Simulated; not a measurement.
# AgBr: stress in a strained cell

AgBr is deformed so: zz strain of -3 %. What stress and forces result, by LAPW, PAW and all-electron datasets made for the crystal?

Program: an electronic-structure code. Level of theory: DFT LDA, scalar-relativistic. These are calculated values, not measurements.

## 1. Starting point

Symmetry: Fm-3m, No. 225, cubic system. Conventional cell: a = 5.772 Å, b = 5.772 Å, c = 5.772 Å, α = 90.00°, β = 90.00°, γ = 90.00°. Around Ag (site symmetry m-3m) lie 6 Br at 2.89 Å. Br (site symmetry m-3m) has 6 Ag at 2.89 Å as nearest neighbours.

Coordinates:

```cif
data_structure
_symmetry_space_group_name_H-M 'Fm-3m'
_symmetry_Int_Tables_number 225
_cell_length_a 5.7721
_cell_length_b 5.7721
_cell_length_c 5.7721
_cell_angle_alpha 90.000
_cell_angle_beta 90.000
_cell_angle_gamma 90.000
_cell_volume 192.31
loop_
_atom_site_label
_atom_site_type_symbol
_atom_site_symmetry_multiplicity
_atom_site_Wyckoff_symbol
_atom_site_fract_x
_atom_site_fract_y
_atom_site_fract_z
_atom_site_occupancy
Ag1 Ag 4 b 0.50000 0.00000 0.00000 1
Br1 Br 4 a 0.00000 0.00000 0.00000 1
```

The file gives the conventional cell by its symmetry; the runs use the cell typed in the input.

Atoms are numbered in the order of the input: Ag1, Br2.

## 2. After the deformation

Space group Fm-3m before, I4/mmm after.

## 3. Full-potential LAPW

input.yaml

```yaml
crystal:
  lattice:
    - [0.0, 2.88605, 2.7994685]
    - [2.88605, 0.0, 2.7994685]
    - [2.88605, 2.88605, 0.0]
  atoms:
    - { symbol: Ag, position: [0.5, 0.5, 0.5] }
    - { symbol: Br, position: [0.0, 0.0, 0.0] }
kpoints:
  mp_grid: { grid: [7, 7, 7] }
  band_path:
    path:
      - [0.0, 0.0, 0.0]
      - [0.0, 0.5, 0.5]
      - [0.25, 0.75, 0.5]
      - [0.0, 0.5, 0.0]
      - [0.0, 0.0, 0.0]
      - [0.5, 0.5, 0.0]
      - [0.3828515251, 0.6171484749, 0.0]
      - [-0.3828515251, 0.3828515251, 0.0]
      - [0.0, 0.0, 0.0]
    npoints: 5
scf:
  occupations: { method: fermi_dirac, width: 0.03 }
hamiltonian:
  xc: lda
  pseudopotentials: { kind: all_electron, lapw: { basis_error: 0.0005 } }
output:
  forces: true
  stress: true
  eigenvalues: true
```

On the command line:

```
> dft run input.yaml --threads 1 --pin off --max-ram 3072MiB --backend cpu --events-out ev --progress --plain --runs-dir out
```

Output, shortened:

```text
LAPW: plane waves up to 8.061 Å⁻¹, error target 5.0e-4 eV per atom; small_component_spin mean_spin; Br in spheres of 1.328 Å, 25 of its electrons in bands, Dirac shells []; Ag in spheres of 1.471 Å, 19 of its electrons in bands, Dirac shells []
[...]
Pseudopotentials: kind: all_electron
Pseudopotential: Ag, LAPW, valence charge 19, Koelling and Harmon's equation, gaussian nucleus
Pseudopotential: Br, LAPW, valence charge 25, Koelling and Harmon's equation, gaussian nucleus
Functional definition: SPW92
[...]
Crystal: 2 atoms, lattice volume = 46.635 Å³
Basis set: ecut = 247.5710039899083 eV, 411 PW (Γ), exchange–correlation at level 2
Bands: 27, of which v1, the nominal top of the filled ones, is band 22 counted from 1 (21 counted from 0)
Symmetry: 16 space group operations
Space group: I4/mmm (ITA 139), of the structure as read, at distance tolerance 3.6e-5 Å
k-points: 40 of 343
[...]
SCF iter   1: F=—  HF=-215360.531613 eV  |F-HF|=—  |Δ(HF+E_count)|=         —  Δρ=1.40e-2  dr2=1.86e-1  ethr=4.20e-4  ⟨swp⟩=2.8  Hψ=6974  notcnv=0
[...]
SCF iter   7: F=-215360.418673 eV  HF=-215360.418673 eV  |F-HF|=7.57e-10  |Δ(HF+E_count)|=   5.56e-9  Δρ=3.04e-6  dr2=2.80e-9  ethr=5.95e-10  ⟨swp⟩=2.0  Hψ=3121  notcnv=0
[...]
NSCF: frozen V_eff on 41 k-points
SCF converged after 7 iterations
Free energy (F): -215360.418673 eV
[...]
E sigma→0 (E₀):  -215360.418664 eV
Entropy (-TS):   -0.000018 eV (-0.009 meV/atom)
Fermi energy:    10.240763 eV
[...]
--- Forces (eV/Å), atoms counted from 1 ---
  atom   1  Ag     0.00000000    -0.00000000    -0.00000000
  atom   2  Br    -0.00000000     0.00000000     0.00000000
[...]
--- Stress (GPa, compression-positive) ---
       -3.776024       0.000000       0.000000
        0.000000      -3.776024       0.000000
        0.000000       0.000000      -3.037139
  P = ⅓ Tr σ = -3.5297 GPa (-35.297 kbar)
--- Band table (eV; the first three rows and the last of 40) ---
  k-point 0: bands = ["-221.0091", "-157.0296", "-157.0150", "-157.0150", "-80.0079", "-50.8854", "-50.8805", "-50.8805", "-50.8703", "-50.8695", "-43.6096", "-43.6020", "-43.6020", "-5.2289", "7.0620", "7.0620", "7.0741", "7.0980", "7.1387", "7.9387", "8.0630", "8.0630", "10.3905", [...]
[...]
```

Run time: 11 s. Hardware: 1 thread of Arm Neoverse V2, shared host; peak memory 0.33 GiB.

Read from it: pressure -3.53 GPa; gap 0.29 eV, indirect from N to Γ.

## 4. PAW with frozen cores

input.yaml

```yaml
crystal:
  lattice:
    - [0.0, 2.88605, 2.7994685]
    - [2.88605, 0.0, 2.7994685]
    - [2.88605, 2.88605, 0.0]
  atoms:
    - { symbol: Ag, position: [0.5, 0.5, 0.5] }
    - { symbol: Br, position: [0.0, 0.0, 0.0] }
kpoints:
  mp_grid: { grid: [7, 7, 7] }
scf:
  occupations: { method: fermi_dirac, width: 0.03 }
hamiltonian:
  xc: lda
  pseudopotentials: { kind: paw }
output:
  forces: true
  stress: true
  eigenvalues: true
  efg: { contact_densities: true }
```

On the command line:

```
> dft run input.yaml --threads 1 --pin off --max-ram 3072MiB --backend cpu --events-out ev --progress --plain --runs-dir out
```

Output, shortened:

```text
Ag: output.efg is read without spin–orbit coupling, which moves field gradients at and beside such atoms by some per cent and up to a factor of two; PAW files take it under magnetization.noncollinear and magnetization.spin_orbit
[...]
Pseudopotentials: kind: paw
Pseudopotential: Ag, paw, valence charge 19, recommended cutoff 420 eV (normal)
Pseudopotential: Br, paw, valence charge 7, recommended cutoff 420 eV (normal)
Functional definition: SPW92
[...]
Crystal: 2 atoms, lattice volume = 46.635 Å³
Basis set: ecut = 420 eV, 925 PW (Γ)
Bands: 17, of which v1, the nominal top of the filled ones, is band 13 counted from 1 (12 counted from 0)
Symmetry: 16 space group operations
Space group: I4/mmm (ITA 139), of the structure as read, at distance tolerance 3.6e-5 Å
k-points: 40 of 343
[...]
  atom   1  Ag     0.00000000     0.00000000    -0.00000000
  atom   2  Br    -0.00000000     0.00000000     0.00000000
[...]
--- Stress (GPa, compression-positive) ---
       -3.782993       0.000000       0.000000
        0.000000      -3.782993       0.000000
        0.000000       0.000000      -3.045894
  P = ⅓ Tr σ = -3.5373 GPa (-35.373 kbar)
--- PAW observables at the nuclei: V_zz in 10²¹ V/m², potentials from the cell's mean, atoms counted from 1 ---
  atom   1  Ag V_zz =    -1.335168   η = 0.0000   by run symmetry: allowed
            electrostatic potential = -7476.222180 V   contact ρ = 944492.477430 e/Å³
  atom   2  Br V_zz =    +3.302039   η = 0.0000   by run symmetry: allowed
            electrostatic potential = -4910.335972 V   contact ρ = 291871.857283 e/Å³
--- Band table (eV; the first three rows and the last of 40) ---
  k-point 0: bands = ["-81.9246", "-45.5198", "-45.5116", "-45.5116", "-7.1212", "5.1709", "5.1709", "5.1828", "5.2071", "5.2478", "6.0469", "6.1710", "6.1710", "8.4980", "17.9430", "17.9430", "18.0307"]
[...]
```

Wall time 2.6 s (1 thread of Arm Neoverse V2, shared host); peak memory 0.34 GiB.

Result: pressure -3.54 GPa; gap on the k mesh 0.37 eV (an odd mesh misses the zone boundary); Vzz Ag1 -1.34 (η = 0.00), Br2 3.30 (η = 0.00) (10²¹ V/m²).

## 5. Datasets made for this crystal

input.yaml, as its differences from that of step 4:

```diff
@@ -14,3 +14,3 @@
   xc: lda
-  pseudopotentials: { kind: paw }
+  pseudopotentials: { kind: all_electron, datasets: crystal }
 output:
```

On the command line:

```
> dft run input.yaml --threads 1 --pin off --max-ram 3072MiB --backend cpu --events-out ev --progress --plain --runs-dir out
```

Output, shortened:

```text
[...]
Ag: output.efg is read without spin–orbit coupling, which moves field gradients at and beside such atoms by some per cent and up to a factor of two; PAW files take it under magnetization.noncollinear and magnetization.spin_orbit
[...]
Pseudopotentials: kind: all_electron
Pseudopotential: Ag, paw, valence charge 19, recommended cutoff 260 eV (normal), Koelling and Harmon's equation, gaussian nucleus
Pseudopotential: Br, paw, valence charge 7, recommended cutoff 260 eV (normal), Koelling and Harmon's equation, gaussian nucleus
Functional definition: SPW92
[...]
Crystal: 2 atoms, lattice volume = 46.635 Å³
Basis set: ecut = 260 eV, 443 PW (Γ)
Bands: 13, of which v1, the nominal top of the filled ones, is band 9 counted from 1 (8 counted from 0)
Symmetry: 16 space group operations
Space group: I4/mmm (ITA 139), of the structure as read, at distance tolerance 3.6e-5 Å
[...]
  atom   1  Ag     0.00000000     0.00000000     0.00000000
  atom   2  Br    -0.00000000     0.00000000     0.00000000
[...]
--- Stress (GPa, compression-positive) ---
       -3.776253       0.000000       0.000000
        0.000000      -3.776253       0.000000
        0.000000       0.000000      -3.037372
  P = ⅓ Tr σ = -3.5300 GPa (-35.300 kbar)
  It holds what live shells' own plane waves past their cutoff add
--- PAW observables at the nuclei: V_zz in 10²¹ V/m², potentials from the cell's mean, atoms counted from 1 ---
  atom   1  Ag V_zz =    -1.336716   η = 0.0000   by run symmetry: allowed
            electrostatic potential = -7472.056095 V   contact ρ = 944473.521091 e/Å³
  atom   2  Br V_zz =    +3.317595   η = 0.0000   by run symmetry: allowed
            electrostatic potential = -4906.322788 V   contact ρ = 291940.646660 e/Å³
--- Band table (eV; the first three rows and the last of 40) ---
  k-point 0: bands = ["-5.2289", "7.0622", "7.0622", "7.0740", "7.0980", "7.1389", "7.9388", "8.0629", "8.0629", "10.3905", "19.8386"]
[...]
```

Wall time 4.3 s (1 thread of Arm Neoverse V2, shared host); peak memory 0.46 GiB.

Result: pressure -3.53 GPa; gap on the k mesh 0.37 eV (an odd mesh misses the zone boundary); Vzz Ag1 -1.34 (η = 0.00), Br2 3.32 (η = 0.00) (10²¹ V/m²).

## 6. Stress and forces compared

Stress (GPa, compression positive):

| method | xx | yy | zz | yz | xz | xy |
| --- | --- | --- | --- | --- | --- | --- |
| LAPW | -3.78 | -3.78 | -3.04 | 0.00 | 0.00 | 0.00 |
| PAW | -3.78 | -3.78 | -3.05 | 0.00 | 0.00 | 0.00 |
| crystal datasets | -3.78 | -3.78 | -3.04 | 0.00 | 0.00 | 0.00 |

```
          method  pressure (GPa)  gap on the k mesh (eV)  Vzz Ag1 (10²¹ V/m²)  Vzz Br2 (10²¹ V/m²)  SCF cycles, all passes
            LAPW           -3.53                    0.37                    –                    –                       7
             PAW           -3.54                    0.37                -1.34                 3.30                       6
crystal datasets           -3.53                    0.37                -1.34                 3.32                       8
```

## 7. What came out

| quantity | value |
| --- | --- |
| pressure | LAPW -3.53, PAW -3.54, crystal datasets -3.53 GPa |
| largest shear or deviatoric stress (LAPW) | 0.49 GPa |

The largest part of the stress beyond the pressure is 0.49 GPa in size, in the zz component; the atoms are carried along and not relaxed. No run of the undeformed cell stands beside it, so the pressure holds what the given cell had before the change. PAW: stress within 0.01 GPa of LAPW. Crystal datasets: stress within 0.01 GPa of LAPW.
